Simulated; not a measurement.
# Ir: relaxing cell and atoms

The task, for Ir: one run (relaxing cell and atoms).

Method: DFT PBE, scalar-relativistic, plane waves, PAW.

**What was measured.**

“Phase stability and electronic structure of iridium metal at the megabar range”, 2019, pmc:6586894 reports, for a powder of Ir: lattice constant a 3.837 ± 0.001 Å.

How close the calculation comes is told below.

## Step 1: Starting point

The structure is cubic, space group Fm-3m (No. 225). Conventional cell: a = 3.850 Å, b = 3.850 Å, c = 3.850 Å, α = 90.00°, β = 90.00°, γ = 90.00°. Around Ir (site symmetry m-3m) lie 12 Ir at 2.72 Å.

As a file:

```cif
data_structure
_symmetry_space_group_name_H-M 'P 1'
_symmetry_Int_Tables_number 1
_cell_length_a 2.7224
_cell_length_b 2.7224
_cell_length_c 2.7224
_cell_angle_alpha 60.000
_cell_angle_beta 60.000
_cell_angle_gamma 60.000
_cell_volume 14.27
loop_
_atom_site_label
_atom_site_type_symbol
_atom_site_fract_x
_atom_site_fract_y
_atom_site_fract_z
_atom_site_occupancy
Ir1 Ir 0.00000 0.00000 0.00000 1
```

## Step 2: Relaxing cell and atoms: Ir, no spin

File input.yaml:

```yaml
crystal:
  lattice:
    - [0.0, 1.925, 1.925]
    - [1.925, 0.0, 1.925]
    - [1.925, 1.925, 0.0]
  atoms:
    - { symbol: Ir, position: [0.0, 0.0, 0.0] }
scf:
  occupations: { method: gaussian, width: 0.1 }
output:
  forces: true
  stress: true
  eigenvalues: true
  write_density: true
  write_potential: true
  elf: true
  volumetric_format: npy
hamiltonian:
  xc: pbe
kpoints:
  mp_grid: { grid: [12, 12, 12] }
relax:
  f_tol: 0.003
  cell: { stress_tol: 0.05 }
```

Started as:

```sh
> dft run input.yaml --threads 2 --pin off --max-ram 8192MiB --backend cpu --events-out ev --progress --plain --runs-dir out
```

Log:

```text
Warning: RAYON_NUM_THREADS=2 ignored (pool sized by the plan → 2); use --threads N
Engine: dft, x86_64-unknown-linux-gnu
Pseudopotentials: kind: paw
Pseudopotential: Ir, paw, valence charge 17, recommended cutoff 420 eV (normal), Ir.paw
Functional definition: PBE
  parameter kappa = 0.804
  parameter beta = 0.06672455060314922
  exchange = pbe_x(kappa = kappa, mu = beta*pi^2/3)
  correlation = pbe_c(beta = beta)
Crystal: 1 atoms, lattice volume = 14.267 Å³
Basis set: ecut = 420 eV, 283 PW (Γ), exchange–correlation on 40×40×40 points (8 copies of the dense FFT grid, shifted against one another)
Bands: 13, of which v1, the nominal top of the filled ones, is band 9 counted from 1 (8 counted from 0)
Symmetry: 48 space group operations
Space group: Fm-3m (ITA 225), of the structure as read, at distance tolerance 2.4e-5 Å
k-points: 72 of 1728
Non-local potential: Ir, projectors of the file, l = 0: 3, l = 1: 2, l = 2: 2, l = 3: 1
PAW form: soft (Blöchl's): semilocal exchange-correlation on the pseudo side does not see the compensation charge
PAW one-centre angular grid: Ir, 590 points (default); XC on 64 Gauss nodes
Initial density: superposition of atomic densities (neutral atoms: chi_scale 0, normalization atom), corrected by the library's trained network
Initial wavefunctions: pseudopotential atomic-orbital guess
Functional: x = pbe(κ = 0.804, μ = 0.2195149727645171), c = pbe(β = 0.06672455060314922)
SCF iter   1: F=—  HF=-11935.324083 eV  |F-HF|=—  |Δ(HF+E_count)|=         —  Δρ=4.25e-3  dr2=3.91e-4  ethr=1.77e-3  ⟨swp⟩=5.0  Hψ=4719  notcnv=0
preconditioner: auto → none  [insulator: Δε(μ)=0.130 eV  Ē_g=14.149 eV  σ=0.100 eV  W_gap=0.51  n_scr=0 (ndim 8)  ℏωp=29.5 eV  f_vac=0.000  D(μ)=0.55/eV (n_scr^D=0)  ε∞_Penn≈5.3]
SCF iter   2: F=—  HF=-11935.324750 eV  |F-HF|=—  |Δ(HF+E_count)|=   6.67e-4  Δρ=2.18e-3  dr2=1.02e-4  ethr=2.30e-6  ⟨swp⟩=2.2  Hψ=1873  notcnv=0
SCF iter   3: F=—  HF=-11935.325047 eV  |F-HF|=—  |Δ(HF+E_count)|=   2.97e-4  Δρ=2.53e-4  dr2=7.85e-6  ethr=6.00e-7  ⟨swp⟩=2.0  Hψ=1236  notcnv=0
SCF iter   4: F=—  HF=-11935.325042 eV  |F-HF|=—  |Δ(HF+E_count)|=   5.04e-6  Δρ=8.15e-5  dr2=4.32e-7  ethr=4.62e-8  ⟨swp⟩=2.3  Hψ=1219  notcnv=0
iter 5 did not close the SCF: its close was put off for the readings that it lacked (scf_convergence_deferred on its scf_iter line)
SCF iter   5: F=-11935.325042 eV  HF=-11935.325042 eV  |F-HF|=1.68e-8  |Δ(HF+E_count)|=   1.47e-8  Δρ=2.40e-5  dr2=4.48e-8  ethr=2.54e-9  ⟨swp⟩=1.2  Hψ=926  notcnv=0
SCF iter   6: F=-11935.325042 eV  HF=-11935.325042 eV  |F-HF|=2.51e-10  |Δ(HF+E_count)|=   6.50e-9  Δρ=2.19e-6  dr2=3.94e-10  ethr=2.64e-10  ⟨swp⟩=6.1  Hψ=5007  notcnv=0
SCF 1 converged in 6 iterations: F = -11935.325042 eV  dr2 = 3.94e-10
relax step   1: F+E_penalty+E_count = -11935.32504165 eV  Δ(F+E_penalty+E_count) = +0.000e0 eV  max|allowed force component| = 0.000e0 eV/Å  Δτ_max = 0.0000 Å  P = +5.398 GPa  Ω = 14.267 Å³  (6 SCF iters, dr2 threshold 1.00e-7 eV, accepted)
Crystal: 1 atoms, lattice volume = 14.868 Å³
Initial density: handed on by an earlier stage of this run
Initial wavefunctions: those handed on with the density
iter 1 solved again at ethr=1.43e-6 eV; its pass at ethr=3.10e-3 eV (dr2=2.42e-4 eV) is discarded
SCF iter   1: F=—  HF=-11935.317676 eV  |F-HF|=—  |Δ(HF+E_count)|=         —  Δρ=1.90e-3  dr2=3.57e-4  ethr=1.43e-6  ⟨swp⟩=2.1  Hψ=6615  notcnv=0
preconditioner: auto → none  [metal: Δε(μ)=0.123 eV  Ē_g=13.664 eV  σ=0.100 eV  W_gap=0.49  n_scr=8 (ndim 8)  ℏωp=28.9 eV  f_vac=0.000  D(μ)=0.59/eV (n_scr^D=0)]
SCF iter   2: F=—  HF=-11935.317623 eV  |F-HF|=—  |Δ(HF+E_count)|=   5.31e-5  Δρ=7.86e-4  dr2=2.53e-5  ethr=1.43e-6  ⟨swp⟩=2.0  Hψ=1280  notcnv=0
SCF iter   3: F=—  HF=-11935.317633 eV  |F-HF|=—  |Δ(HF+E_count)|=   1.06e-5  Δρ=3.55e-4  dr2=5.08e-6  ethr=1.49e-7  ⟨swp⟩=1.2  Hψ=1019  notcnv=0
SCF iter   4: F=-11935.317637 eV  HF=-11935.317637 eV  |F-HF|=3.07e-9  |Δ(HF+E_count)|=   4.02e-6  Δρ=1.61e-5  dr2=1.08e-8  ethr=5.88e-10  ⟨swp⟩=6.1  Hψ=5276  notcnv=0
SCF 2 converged in 4 iterations: F = -11935.317637 eV  dr2 = 1.08e-8
relax step   2: F+E_penalty+E_count = -11935.31763748 eV  Δ(F+E_penalty+E_count) = +7.404e-3 eV  max|allowed force component| = 0.000e0 eV/Å  Δτ_max = 0.0000 Å  P = -8.587 GPa  Ω = 14.868 Å³  energy of the carried Pulay correction = -3.124e-4 eV  (4 SCF iters, dr2 threshold 1.00e-7 eV, rejected (line search))
Crystal: 1 atoms, lattice volume = 14.493 Å³
iter 1 solved again at ethr=1.04e-6 eV; its pass at ethr=3.10e-3 eV (dr2=1.77e-4 eV) is discarded
SCF iter   1: F=—  HF=-11935.328488 eV  |F-HF|=—  |Δ(HF+E_count)|=         —  Δρ=1.20e-3  dr2=1.38e-4  ethr=1.04e-6  ⟨swp⟩=1.8  Hψ=6203  notcnv=0
preconditioner: auto → none  [insulator: Δε(μ)=0.130 eV  Ē_g=13.959 eV  σ=0.100 eV  W_gap=0.51  n_scr=0 (ndim 8)  ℏωp=29.3 eV  f_vac=0.000  D(μ)=0.56/eV (n_scr^D=0)  ε∞_Penn≈5.4]
SCF iter   2: F=—  HF=-11935.328464 eV  |F-HF|=—  |Δ(HF+E_count)|=   2.34e-5  Δρ=4.78e-4  dr2=8.91e-6  ethr=8.12e-7  ⟨swp⟩=2.1  Hψ=1246  notcnv=0
SCF iter   3: F=—  HF=-11935.328467 eV  |F-HF|=—  |Δ(HF+E_count)|=   2.55e-6  Δρ=2.16e-4  dr2=1.80e-6  ethr=5.24e-8  ⟨swp⟩=1.2  Hψ=1065  notcnv=0
SCF iter   4: F=—  HF=-11935.328471 eV  |F-HF|=—  |Δ(HF+E_count)|=   4.58e-6  Δρ=9.29e-6  dr2=4.53e-9  ethr=1.06e-8  ⟨swp⟩=1.9  Hψ=1201  notcnv=0
SCF iter   5: F=—  HF=-11935.328471 eV  |F-HF|=—  |Δ(HF+E_count)|=   2.85e-9  Δρ=8.25e-7  dr2=7.89e-11  ethr=2.67e-11  ⟨swp⟩=2.1  Hψ=1461  notcnv=0
SCF iter   6: F=-11935.328471 eV  HF=-11935.328471 eV  |F-HF|=3.64e-12  |Δ(HF+E_count)|=  2.36e-11  Δρ=5.83e-8  dr2=2.92e-13  ethr=1.00e-12  ⟨swp⟩=5.0  Hψ=3439  notcnv=0
SCF 3 converged in 6 iterations: F = -11935.328471 eV  dr2 = 2.92e-13
relax step   3: F+E_penalty+E_count = -11935.32847147 eV  Δ(F+E_penalty+E_count) = -3.430e-3 eV  max|allowed force component| = 0.000e0 eV/Å  Δτ_max = 0.0000 Å  P = -0.283 GPa  Ω = 14.493 Å³  energy of the carried Pulay correction = -1.191e-4 eV  (6 SCF iters, accepted)
Crystal: 1 atoms, lattice volume = 14.482 Å³
iter 1 solved again at ethr=5.84e-10 eV; its pass at ethr=3.10e-3 eV (dr2=9.93e-8 eV) is discarded
SCF iter   1: F=—  HF=-11935.328488 eV  |F-HF|=—  |Δ(HF+E_count)|=         —  Δρ=3.61e-5  dr2=1.20e-7  ethr=5.84e-10  ⟨swp⟩=2.2  Hψ=6017  notcnv=0
preconditioner: auto → none  [insulator: Δε(μ)=0.130 eV  Ē_g=13.970 eV  σ=0.100 eV  W_gap=0.51  n_scr=0 (ndim 8)  ℏωp=29.3 eV  f_vac=0.000  D(μ)=0.56/eV (n_scr^D=0)  ε∞_Penn≈5.4]
SCF iter   2: F=-11935.328488 eV  HF=-11935.328488 eV  |F-HF|=4.93e-9  |Δ(HF+E_count)|=   3.49e-7  Δρ=1.50e-5  dr2=8.71e-9  ethr=5.84e-10  ⟨swp⟩=5.0  Hψ=4894  notcnv=0
SCF 4 converged in 2 iterations: F = -11935.328488 eV  dr2 = 8.71e-9
relax step   4: F+E_penalty+E_count = -11935.32848784 eV  Δ(F+E_penalty+E_count) = -1.637e-5 eV  max|allowed force component| = 0.000e0 eV/Å  Δτ_max = 0.0000 Å  P = -0.008 GPa  Ω = 14.482 Å³  energy of the carried Pulay correction = -1.131e-4 eV  (2 SCF iters, dr2 threshold 1.00e-7 eV, accepted)
Initial wavefunctions: pseudopotential atomic-orbital guess (no wavefunctions were taken with the density)
iter 1 solved again at ethr=5.21e-8 eV; its pass at ethr=3.10e-3 eV (dr2=8.86e-6 eV) is discarded
SCF iter   1: F=—  HF=-11935.328588 eV  |F-HF|=—  |Δ(HF+E_count)|=         —  Δρ=4.73e-5  dr2=4.64e-8  ethr=5.21e-8  ⟨swp⟩=3.0  Hψ=7181  notcnv=0
SCF iter   2: F=—  HF=-11935.328587 eV  |F-HF|=—  |Δ(HF+E_count)|=   2.23e-7  Δρ=2.30e-5  dr2=1.02e-8  ethr=2.73e-10  ⟨swp⟩=2.3  Hψ=1438  notcnv=0
SCF iter   3: F=—  HF=-11935.328587 eV  |F-HF|=—  |Δ(HF+E_count)|=   7.46e-9  Δρ=2.86e-6  dr2=1.03e-9  ethr=6.02e-11  ⟨swp⟩=2.4  Hψ=1395  notcnv=0
SCF iter   4: F=—  HF=-11935.328587 eV  |F-HF|=—  |Δ(HF+E_count)|=  2.86e-10  Δρ=6.76e-7  dr2=1.80e-11  ethr=6.04e-12  ⟨swp⟩=2.4  Hψ=1392  notcnv=0
SCF iter   5: F=-11935.328587 eV  HF=-11935.328587 eV  |F-HF|=3.64e-12  |Δ(HF+E_count)|=  5.46e-12  Δρ=8.14e-8  dr2=3.46e-13  ethr=1.00e-12  ⟨swp⟩=4.7  Hψ=3177  notcnv=0
SCF 5 converged in 5 iterations: F = -11935.328587 eV  dr2 = 3.46e-13
relax step   5: F+E_penalty+E_count = -11935.32858738 eV  Δ(F+E_penalty+E_count) = -9.954e-5 eV  max|allowed force component| = 0.000e0 eV/Å  Δτ_max = 0.0000 Å  P = -0.022 GPa  Ω = 14.482 Å³  stress off target by 2.15e-2 GPa  SCF on the basis re-selected at this cell (its energy is not comparable with the rows above)  (5 SCF iters)
basis re-selected at this cell: Δ(F+E_penalty+E_count) = -9.954e-5 eV, ΔP = -0.013 GPa vs the last step (what re-selecting the basis moved, of the pressure what is left beyond the Pulay correction that the steps carried, after the strain that the cell walked since its last selection, with what the two solves' SCF thresholds leave and, on support functions, any second-order correction that the steps lacked; it is no measure of the basis error at this ecutwfc). This SCF's stress stands 2.15e-2 GPa from its target on what of the cell is left free (relax.cell.stress_tol is 5.00e-2 GPa) and its largest allowed force component is 0.00e0 eV/Å (relax.f_tol is 3.00e-3 eV/Å): within both
SCF converged after 5 iterations
Free energy (F): -11935.328587 eV
Harris-Foulkes:  -11935.328587 eV  (|F-HF|=3.64e-12)
Internal energy: -11935.325776 eV  (E = F + TS)
E sigma→0 (E₀):  -11935.327182 eV
Entropy (-TS):   -0.002812 eV (-2.812 meV/atom)
Fermi energy:    25.116130 eV
--- Per-component energies (eV) ---
  E_band       = -93.422470
  E_kinetic    = 622.425390
  E_local      = -1090.324359  (includes V_loc(G=0)·N_el)
  E_nonlocal   = 72.496805
  E_hartree    = 416.835503
  E_xc         = -267.853340
  E_vxc        = -299.945510  (∫ρ·V_xc dr)
  E_paw        = -9223.313606  (= ΣΔE_a)
  E_vpaw       = -231.745841  (= ΣTr[D̂ρ^β])
  E_aug_tail   = 0.000054  (compensation charges beyond the density's cutoff)
  E_ewald      = -2465.592223
  E_smearing   = -0.002812  (= −TS)
  E_closure    = 0.000000  (closes the sum)
  Σ components = -11935.328587   (vs F -11935.328587, Δ=0.00e0)
--- Forces (eV/Å), atoms counted from 1 ---
  atom   1  Ir     0.00000000     0.00000000    -0.00000000
  max |Σ_I F_I| component: 5.75e-32 eV/Å
--- Stress (GPa, compression-positive) ---
       -0.021531       0.000000      -0.000000
        0.000000      -0.021531      -0.000000
       -0.000000       0.000000      -0.021531
  P = ⅓ Tr σ = -0.0215 GPa (-0.215 kbar)
--- Band table (eV; the first three rows and the last of 72) ---
  k-point 0: bands = ["-67.7337", "-24.2387", "-24.2387", "-24.2387", "14.1994", "21.3234", "21.3234", "21.3234", "23.9171", "23.9171", "38.7501", "44.1279", "44.1279"]
  k-point 1: bands = ["-67.7298", "-24.2892", "-24.2456", "-24.2456", "14.5000", "21.1691", "21.4487", "21.4487", "23.8393", "23.8393", "39.2586", "42.8533", "44.6243"]
  k-point 2: bands = ["-67.7190", "-24.4256", "-24.2646", "-24.2646", "15.3260", "20.8574", "21.7032", "21.7032", "23.7659", "23.7659", "40.3347", "40.8568", "46.0228"]
  k-point 71: bands = ["-67.6551", "-24.7191", "-24.7191", "-24.5155", "19.0219", "20.3582", "20.3582", "23.3322", "26.5096", "33.0197", "33.9432", "33.9432", "38.1092"]
--- Relaxed structure (4 steps of the walk, 3 accepted, 1 SCFs on fresh bases) ---
  F+E_penalty+E_count = -11935.32858738 eV   max|allowed force component| = 0.000e0 eV/Å   (the final SCF, on the basis selected at the relaxed cell)
  cell:  # Å, volume = 14.4815 Å³
    - [1.0190744065791172e-34, 1.9346155541518857, 1.9346155541518857]
    - [1.9346155541518857, -2.0381488131582354e-34, 1.9346155541518857]
    - [1.9346155541518857, 1.9346155541518857, -5.859677837829928e-34]
  atoms:
    - { symbol: Ir, position: [0.0, 0.0, 0.0] }
```

Run time: 3 s. Hardware: 2 threads of Intel Xeon at 2.30GHz, shared host; peak memory 0.34 GiB.

The steps of the relaxation:

```csv
step,E - E(step 1) (eV/cell),largest force component (eV/Å),pressure (GPa),volume (Å³)
1,0.0000,0.0000,5.40,14.27
2,0.0074,0.0000,-8.59,14.87
3,-0.0034,0.0000,-0.28,14.49
4,-0.0034,0.0000,-0.01,14.48
5,-0.0035,0.0000,-0.02,14.48
```

Step 1 is the start. Step 5 repeats the geometry before it on a plane-wave basis chosen anew for that cell, so its energy need not be comparable with the rows above. Step 2 was tried and not accepted.

Lengths and angles in the start's conventional setting:

|  | before | after | change |
| --- | --- | --- | --- |
| a (Å) | 3.850 | 3.869 | +0.5 % |
| b (Å) | 3.850 | 3.869 | +0.5 % |
| c (Å) | 3.850 | 3.869 | +0.5 % |
| volume (Å³/atom) | 14.27 | 14.48 | +1.5 % |
| shortest distance (Å) | 2.722 | 2.736 | +0.5 % |
| space group (0.01 Å) | Fm-3m | Fm-3m | same |

Forces and stress were held to the start's 48 operations: a distortion of lower symmetry was not tested.

## Step 3: Summary of results

| step | volume (Å³/atom) | pressure (GPa) | energy (eV) | gap on the mesh (eV) | time |
| --- | --- | --- | --- | --- | --- |
| 2 | 14.48 | 0.0 | -11935.327 | 0.00 | 3 s |

```
                           quantity                                                                      value
relaxed cell, step 2 (conventional)  a = 3.869 Å, b = 3.869 Å, c = 3.869 Å, α = 90.00°, β = 90.00°, γ = 90.00°
```

**Reading.** Against the measured lattice constant a of Ir, 3.837 Å (powder; “Phase stability and electronic structure of iridium metal at the megabar range”, 2019, pmc:6586894), the calculated 3.869 Å is off by +0.8 %. 2 values of this kind are on record in papers (3.837 to 3.838 Å); this one was drawn at random among those near their median, those with a stated uncertainty first. That is the cell relaxed with PBE, without thermal expansion or zero-point motion. Spin-orbit coupling is left out for Ir.
